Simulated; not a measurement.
# BaScO2F: a tetragonal deformation path, part 3 of 3

Aim: for BaScO2F, follow a tetragonal deformation at fixed volume.

DFT PBE, scalar-relativistic, plane waves, PAW. Earlier steps stand in the parts before.

## 15. Variant: ecutwfc 58.8 Ry, n_extra_bands 1

The input, input.yaml:

```yaml
crystal:
  lattice:
    - [4.5160853646, 0.0, 0.0]
    - [0.0, 4.5160853646, 0.0]
    - [0.0, 0.0, 3.6156312909]
  atoms:
    - { symbol: Ba, position: [0.5, 0.5, 0.5] }
    - { symbol: Sc, position: [0.0, 0.0, 0.0] }
    - { symbol: O, position: [0.5, 0.0, 0.0] }
    - { symbol: O, position: [0.0, 0.5, 0.0] }
    - { symbol: F, position: [0.0, 0.0, 0.5] }
basis:
  ecutwfc: "58.8 Ry"
kpoints:
  mp_grid: { grid: [6, 6, 6] }
hamiltonian:
  xc: pbe
scf:
  occupations: { method: gaussian, width: 0.05 }
  n_extra_bands: 1
output:
  forces: true
  eigenvalues: true
  stress: true
```

Run with:

```sh
$ dft run input.yaml --threads 1 --pin off --max-ram 2560MiB --backend cpu --events-out ev --progress --plain --runs-dir out
```

Standard output:

```text
Warning: RAYON_NUM_THREADS=1 ignored (pool sized by the plan → 1); use --threads N
scf.n_extra_bands = 1 over 20 filled bands (N_el = 40.0): the run solves 21 bands
Engine: dft, x86_64-unknown-linux-gnu
Pseudopotentials: kind: paw
Pseudopotential: Ba, paw, valence charge 10, recommended cutoff 420 eV (normal), Ba.paw
Pseudopotential: Sc, paw, valence charge 11, recommended cutoff 420 eV (normal), Sc.paw
Pseudopotential: O, paw, valence charge 6, recommended cutoff 420 eV (normal), O.paw
Pseudopotential: F, paw, valence charge 7, recommended cutoff 420 eV (normal), F.paw
Functional definition: PBE
  parameter kappa = 0.804
  parameter beta = 0.06672455060314922
  exchange = pbe_x(kappa = kappa, mu = beta*pi^2/3)
  correlation = pbe_c(beta = beta)
Crystal: 5 atoms, lattice volume = 73.741 Å³
Basis set: ecut = 800.0147556320471 eV, 3813 PW (Γ), exchange–correlation on 90×90×72 points (8 copies of the dense FFT grid, shifted against one another)
Bands: 21, of which v1, the nominal top of the filled ones, is band 20 counted from 1 (19 counted from 0)
Symmetry: 16 space group operations
Space group: P4/mmm (ITA 123), of the structure as read, at distance tolerance 4.2e-5 Å
k-points: 40 of 216
Non-local potential: Ba, projectors of the file, l = 0: 3, l = 1: 2, l = 2: 2, l = 3: 2
Non-local potential: Sc, projectors of the file, l = 0: 3, l = 1: 2, l = 2: 3, l = 3: 1
Non-local potential: O, projectors of the file, l = 0: 2, l = 1: 2, l = 2: 1
Non-local potential: F, projectors of the file, l = 0: 2, l = 1: 2, l = 2: 1
PAW form: soft (Blöchl's): semilocal exchange-correlation on the pseudo side does not see the compensation charge
PAW one-centre angular grid: Ba, 194 points (default); XC on 64 Gauss nodes
PAW one-centre angular grid: Sc, 590 points (default); XC on 64 Gauss nodes
PAW one-centre angular grid: O, 110 points (default); XC on 64 Gauss nodes
PAW one-centre angular grid: F, 110 points (default); XC on 64 Gauss nodes
Initial density: superposition of atomic densities (neutral atoms: chi_scale 0, normalization atom), corrected by the library's trained network
Initial wavefunctions: pseudopotential atomic-orbital guess
Functional: x = pbe(κ = 0.804, μ = 0.2195149727645171), c = pbe(β = 0.06672455060314922)
SCF iter   1: F=—  HF=-10036.156857 eV  |F-HF|=—  |Δ(HF+E_count)|=         —  Δρ=2.97e-3  dr2=5.03e-3  ethr=1.77e-3  ⟨swp⟩=6.1  Hψ=4274  notcnv=0
preconditioner: auto → Resta (q_TF=auto, 2.464 Å⁻¹)  ε∞=5.4  [insulator: Δε(μ)=3.032 eV  Ē_g=11.112 eV  σ=0.050 eV  W_gap=1.00  n_scr=18 (ndim 8)  ℏωp=23.3 eV  f_vac=0.000  D(μ)=0.00/eV (n_scr^D=0)  ε∞_Penn≈5.4]
SCF iter   2: F=—  HF=-10036.156474 eV  |F-HF|=—  |Δ(HF+E_count)|=   3.83e-4  Δρ=1.58e-3  dr2=1.16e-3  ethr=1.26e-5  ⟨swp⟩=2.0  Hψ=1472  notcnv=0
SCF iter   3: F=—  HF=-10036.156512 eV  |F-HF|=—  |Δ(HF+E_count)|=   3.81e-5  Δρ=7.30e-4  dr2=3.03e-4  ethr=2.90e-6  ⟨swp⟩=2.0  Hψ=1400  notcnv=0
SCF iter   4: F=—  HF=-10036.156610 eV  |F-HF|=—  |Δ(HF+E_count)|=   9.74e-5  Δρ=1.54e-4  dr2=1.33e-5  ethr=7.57e-7  ⟨swp⟩=2.2  Hψ=1387  notcnv=0
SCF iter   5: F=—  HF=-10036.156520 eV  |F-HF|=—  |Δ(HF+E_count)|=   8.91e-5  Δρ=8.15e-5  dr2=3.29e-6  ethr=3.32e-8  ⟨swp⟩=2.0  Hψ=1610  notcnv=0
SCF iter   6: F=—  HF=-10036.156520 eV  |F-HF|=—  |Δ(HF+E_count)|=   5.41e-7  Δρ=1.83e-5  dr2=2.16e-7  ethr=8.23e-9  ⟨swp⟩=2.0  Hψ=1263  notcnv=0
SCF iter   7: F=-10036.156520 eV  HF=-10036.156520 eV  |F-HF|=1.59e-9  |Δ(HF+E_count)|=   7.87e-8  Δρ=5.06e-6  dr2=1.30e-8  ethr=2.50e-10  ⟨swp⟩=5.0  Hψ=3674  notcnv=0
SCF 1 converged in 7 iterations: F = -10036.156520 eV  dr2 = 1.30e-8
SCF converged after 7 iterations
Free energy (F): -10036.156520 eV
Harris-Foulkes:  -10036.156520 eV  (|F-HF|=1.59e-9)
Internal energy: -10036.156520 eV  (E = F + TS)
E sigma→0 (E₀):  -10036.156520 eV
Fermi energy:    10.263845 eV
--- Per-component energies (eV) ---
  E_band       = -182.204609
  E_kinetic    = 992.474802
  E_local      = -2406.420200  (includes V_loc(G=0)·N_el)
  E_nonlocal   = 305.641232
  E_hartree    = 887.355042
  E_xc         = -504.309166
  E_vxc        = -561.370355  (∫ρ·V_xc dr)
  E_paw        = -6696.863667  (= ΣΔE_a)
  E_vpaw       = -287.237698  (= ΣTr[D̂ρ^β])
  E_aug_tail   = 0.000406  (compensation charges beyond the density's cutoff)
  E_ewald      = -2614.034970
  E_smearing   = -0.000000  (= −TS)
  E_closure    = -0.000000  (closes the sum)
  Σ components = -10036.156520   (vs F -10036.156520, Δ=0.00e0)
--- Forces (eV/Å), atoms counted from 1 ---
  atom   1  Ba    -0.00000000    -0.00000000    -0.00000000
  atom   2  Sc     0.00000000     0.00000000     0.00000000
  atom   3  O      0.00000000    -0.00000000    -0.00000000
  atom   4  O      0.00000000     0.00000000     0.00000000
  atom   5  F     -0.00000000    -0.00000000     0.00000000
  max |Σ_I F_I| component: 2.10e-29 eV/Å
--- Stress (GPa, compression-positive) ---
      -11.385202       0.000000       0.000000
        0.000000     -11.385202       0.000000
        0.000000       0.000000      44.161566
  P = ⅓ Tr σ = 7.1304 GPa (71.304 kbar)
--- Band table (eV; the first three rows and the last of 40) ---
  k-point 0: bands = ["-39.3210", "-18.6388", "-17.8021", "-17.8021", "-16.7111", "-16.2500", "-6.6375", "-6.4418", "-1.9408", "-1.9408", "-1.2038", "2.8078", "2.8078", "3.6786", "7.7589", "7.7589", "8.5734", "8.5992", "8.7123", "8.7123", "11.7463"]
  k-point 1: bands = ["-39.3141", "-19.3176", "-17.7961", "-17.7961", "-16.5954", "-15.3737", "-6.7165", "-6.4194", "-1.8768", "-1.8768", "-1.3981", "2.6728", "2.6728", "2.8558", "7.5331", "7.5331", "8.1566", "8.1862", "8.5986", "8.5986", "11.8867"]
  k-point 2: bands = ["-39.3002", "-20.1221", "-17.7842", "-17.7842", "-16.4906", "-13.9811", "-6.8908", "-6.3739", "-1.7432", "-1.7432", "-1.7231", "1.3176", "2.4204", "2.4204", "7.0489", "7.0489", "7.4540", "7.5532", "8.4773", "8.4773", "12.2158"]
  k-point 39: bands = ["-39.2924", "-20.4148", "-17.8148", "-17.8148", "-16.4172", "-13.3452", "-6.2856", "-6.2856", "-2.6739", "-2.0419", "-2.0419", "0.5615", "2.3344", "2.3344", "6.1600", "6.9092", "7.7600", "8.4004", "8.4004", "8.7814", "13.6968"]
```

Wall time 5 s (1 thread of Intel Xeon 6975P-C (Granite Rapids), shared host); peak memory 0.55 GiB.

```
    run     ending  energy change  pressure (GPa)  gap (eV)  force (eV/Å)  cycles   time
step 14  converged              0             7.1      2.97          0.00       7  2.4 s
variant  converged  -3.9 meV/atom             7.1      2.96          0.00       7    5 s
```

Changing the cutoff and band count moves the energy by -3.9 meV/atom. More plane waves (800.015 against 420 eV) lower the energy, so the reference carries about that much basis error. Cost: 5 s against 2.4 s.

## 16. Point ρ = 1.300

The input, input.yaml:

```yaml
crystal:
  lattice:
    - [3.8412952339, 0.0, 0.0]
    - [0.0, 3.8412952339, 0.0]
    - [0.0, 0.0, 4.9975028042]
  atoms:
    - { symbol: Ba, position: [0.5, 0.5, 0.5] }
    - { symbol: Sc, position: [0.0, 0.0, 0.0] }
    - { symbol: O, position: [0.5, 0.0, 0.0] }
    - { symbol: O, position: [0.0, 0.5, 0.0] }
    - { symbol: F, position: [0.0, 0.0, 0.5] }
basis:
  ecutwfc: 420
kpoints:
  mp_grid: { grid: [6, 6, 6] }
hamiltonian:
  xc: pbe
scf:
  occupations: { method: gaussian, width: 0.05 }
output:
  forces: true
  stress: true
  eigenvalues: true
```

Run with:

```sh
$ dft run input.yaml --threads 1 --pin off --max-ram 2560MiB --backend cpu --events-out ev --progress --plain --runs-dir out
```

Standard output, cut to the lines that bear on the results:

```text
[...]
SCF converged after 8 iterations
Free energy (F): -10036.064191 eV
[...]
E sigma→0 (E₀):  -10036.064191 eV
Fermi energy:    11.005776 eV
[...]
--- Forces (eV/Å), atoms counted from 1 ---
  atom   1  Ba     0.00000000    -0.00000000     0.00000000
  atom   2  Sc    -0.00000000     0.00000000     0.00000000
  atom   3  O      0.00000000     0.00000000     0.00000000
  atom   4  O      0.00000000     0.00000000     0.00000000
  atom   5  F      0.00000000     0.00000000     0.00000000
[...]
--- Stress (GPa, compression-positive) ---
       28.134167       0.000000       0.000000
        0.000000      28.134167       0.000000
        0.000000       0.000000     -15.577659
  P = ⅓ Tr σ = 13.5636 GPa (135.636 kbar)
--- Band table (eV; the first three rows and the last of 40) ---
[... band rows left out ...]
[...]
```

It took 2.5 s on 1 thread of Intel Xeon 6975P-C (Granite Rapids), shared host; peak memory 0.45 GiB.

## 17. Changing settings: eigensolver.kind davidson, spin_polarized true

Edit input.yaml of step 16 so:

```diff
@@ -19,5 +19,8 @@
   occupations: { method: gaussian, width: 0.05 }
+  eigensolver: { kind: davidson }
 output:
   forces: true
+  eigenvalues: true
   stress: true
-  eigenvalues: true
+magnetization:
+  spin_polarized: true
```

Run with:

```sh
$ dft run input.yaml --threads 1 --pin off --max-ram 2560MiB --backend cpu --events-out ev --progress --plain --runs-dir out
```

Standard output, cut to the lines that bear on the results:

```text
Warning: RAYON_NUM_THREADS=1 ignored (pool sized by the plan → 1); use --threads N
band count auto-derived: 26 (N_el = 40.0; filled up to band 20; 25 by the electrons, moments and atoms)
[...]
Pseudopotentials: kind: paw
Pseudopotential: Ba, paw, valence charge 10, recommended cutoff 420 eV (normal), Ba.paw
Pseudopotential: Sc, paw, valence charge 11, recommended cutoff 420 eV (normal), Sc.paw
[...]
  atom   2  Sc    -0.00000000     0.00000000     0.00000000
  atom   3  O      0.00000000     0.00000000     0.00000000
  atom   4  O      0.00000000    -0.00000000     0.00000000
  atom   5  F     -0.00000000     0.00000000     0.00000000
[...]
--- Stress (GPa, compression-positive) ---
       28.134652       0.000000       0.000000
        0.000000      28.134652       0.000000
        0.000000       0.000000     -15.577875
  P = ⅓ Tr σ = 13.5638 GPa (135.638 kbar)
--- Band table (eV; the first three rows and the last of 80) ---
[... band rows left out ...]
[...]
```

Run time: 6 s. Hardware: 1 thread of Intel Xeon 6975P-C (Granite Rapids), shared host; peak memory 0.46 GiB.

```
    run     ending  energy change  pressure (GPa)  gap (eV)  force (eV/Å)  cycles   time
step 16  converged              0            13.6      1.05          0.00       8  2.5 s
variant  converged   0.0 meV/atom            13.6      1.05          0.00      13    6 s
```

With the changed solver and spin polarisation the energy stays within 0.5 meV/atom: no moment was seeded, so none could form, and both runs end non-magnetic.

## 18. All points together

The scan, with free energies counted from the undisturbed cell:

```
    ρ  ΔE (meV/atom)  pressure (GPa)  gap on the mesh (eV)  space group
0.800          334.2             7.1                  2.97       P4/mmm
0.850          165.1             3.3                  3.07       P4/mmm
0.920           40.2             0.5                  3.19       P4/mmm
0.960            9.3            -0.1                  3.18       P4/mmm
1.000            0.0             0.0                  3.09       P4/mmm
1.050           12.6             0.8                  2.98       P4/mmm
1.100           47.0             2.3                  2.83       P4/mmm
1.200          168.7             7.0                  1.93       P4/mmm
1.300          348.7            13.6                  1.05       P4/mmm
```

## 19. Summary of results

The summary covers parts 1 to 3.

| quantity | value |
| --- | --- |
| highest point | 348.7 meV/atom at ρ = 1.300 |
| step 5, run with xc_grid 1, scf.algorithm density_mixing (against step 4) | -0.1 meV/atom |
| step 8, run with xc revpbe, hubbard.sites [{species: Sc, l: d, u_eff: 2.0}], hubbard.double_counting amf, ecutwfc left out (against step 7) | converged; the pressure goes from 0.5 to 3.2 GPa; the gap on the mesh goes from 3.19 to 3.26 eV |
| step 11, run with xc_grid 1, mp_grid.grid [5, 5, 5] (against step 10) | +0.2 meV/atom; the gap on the mesh goes from 3.18 to 3.34 eV |
| step 13, run with starting moments, symmetry.detect false, mp_grid.grid [2, 2, 2], spin_polarized true (against step 12) | +69.3 meV/atom; the pressure goes from 0.8 to 2.0 GPa; the gap on the mesh goes from 2.98 to 2.78 eV |
| step 15, run with ecutwfc 58.8 Ry, n_extra_bands 1 (against step 14) | -3.9 meV/atom |
| step 17, run with eigensolver.kind davidson, spin_polarized true (against step 16) | 0.0 meV/atom |

**Reading.** The undisturbed cell stays the lowest of the sampled points. No sampled point inside the path is a dip, apart from those named. The gap on the mesh stays between 1.05 and 3.19 eV.
